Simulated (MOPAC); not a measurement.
# C6H15N (diisopropylamine) at PM6-DH+

We compute a structure relaxation of C6H15N (diisopropylamine). 

The calculation is run with MOPAC 23.2.5.

15 further runs of the same task are left out: 2 that didn't finish, 13 set aside as unsound or not needed.

## 1. The structure to begin with

C6H15N: 22 atoms, total charge 0, spin state singlet. As SMILES, `CC(C)NC(C)C`. All atoms were displaced at random from a relaxed shape. The run starts from this shape.

Some bond lengths: C1–C2 1.536 Å, C2–C3 1.509 Å, C2–N4 1.452 Å, N4–C5 1.456 Å, C5–C6 1.535 Å, C5–C7 1.512 Å, C1–H8 1.090 Å, C1–H9 1.074 Å, C1–H10 1.083 Å, C2–H11 1.112 Å, C3–H12 1.069 Å, C3–H13 1.084 Å, C3–H14 1.079 Å, N4–H15 1.010 Å, C5–H16 1.105 Å, C6–H17 1.075 Å. Some angles: C1–C2–C3 109.8°, C1–C2–N4 112.5°, C3–C2–N4 108.9°, C2–N4–C5 116.8°, N4–C5–C6 108.8°, N4–C5–C7 109.3°, C6–C5–C7 110.5°, C1–C2–H11 108.3°, C3–C2–H11 110.0°, N4–C2–H11 107.2°.

## 2. A geometry optimisation at PM6-DH+

job.mop

```
DISP SINGLET CYCLES=300 GRADIENTS EF BONDS GNORM=0.01 PM6-DH+ AUX(PRECISION=6) THREADS=1
PM6-DH+ optimise

C     -1.647109    -1.484170     0.022983
C     -0.171763    -1.210814    -0.307609
C      0.657565    -2.432131     0.004168
N      0.363030    -0.079230     0.428422
C      0.034956     1.246272    -0.075817
C      1.092144     1.656448    -1.110876
C      0.011983     2.226874     1.075214
H     -1.764558    -1.765779     1.069538
H     -2.026248    -2.291145    -0.575895
H     -2.258535    -0.608736    -0.156033
H     -0.095576    -0.964514    -1.388845
H      0.355111    -3.260870    -0.599093
H      1.702622    -2.243641    -0.212445
H      0.611535    -2.681462     1.053235
H      0.133991    -0.150229     1.409803
H     -0.958016     1.251646    -0.560957
H      2.067945     1.689544    -0.661222
H      1.098678     0.946314    -1.932004
H      0.836803     2.634516    -1.533571
H     -0.783960     2.005117     1.788331
H     -0.177269     3.253940     0.685551
H      0.970613     2.242036     1.577459
```

The run is started by

```console
mopac job.mop
```

What values should one expect? Wanted: total energy at the end; dipole moment; HOMO energy; LUMO energy; HOMO–LUMO gap; dispersion energy; heat of formation.

Computed results:

At PM6-DH+:

| quantity | value |
| --- | --- |
| total energy at the end | -41.14169 Eh |
| dipole moment | 1.43 D |
| HOMO energy | -8.79 eV |
| LUMO energy | 3.13 eV |
| HOMO–LUMO gap | 11.92 eV |
| dispersion energy | -7.19 kJ/mol |
| heat of formation | -34.1 kcal/mol |

In words: At the final geometry: Some bond lengths: C1–C2 1.539 Å, C2–C3 1.537 Å, C2–N4 1.492 Å, N4–C5 1.492 Å, C5–C6 1.537 Å, C5–C7 1.539 Å, C1–H8 1.094 Å, C1–H9 1.094 Å, C1–H10 1.099 Å, C2–H11 1.122 Å, C3–H12 1.093 Å, C3–H13 1.098 Å, C3–H14 1.095 Å, N4–H15 1.022 Å, C5–H16 1.122 Å, C6–H17 1.095 Å. Some angles: C1–C2–C3 110.2°, C1–C2–N4 113.9°, C3–C2–N4 107.4°, C2–N4–C5 115.8°, N4–C5–C6 107.4°, N4–C5–C7 114.0°, C6–C5–C7 110.2°, C1–C2–H11 108.6°, C3–C2–H11 108.7°, N4–C2–H11 107.8°. The optimisation took 189 steps and changed the energy by -0.282 eV. The measured heat of formation at 298 K is -34.4 kcal/mol (CRC Handbook of Chemistry and Physics); the method is off by +0.3 kcal/mol.

**Sources of the measured values.**

From CRC Handbook of Chemistry and Physics, for the gas at 298.15 K: heat of formation -34.4 kcal/mol.

Time and hardware: the MOPAC run behind this (22 atoms in its input) took 1.6 s of wall time on one thread of AMD EPYC 7R43 (Zen 3). The host was shared, so the time is rough.
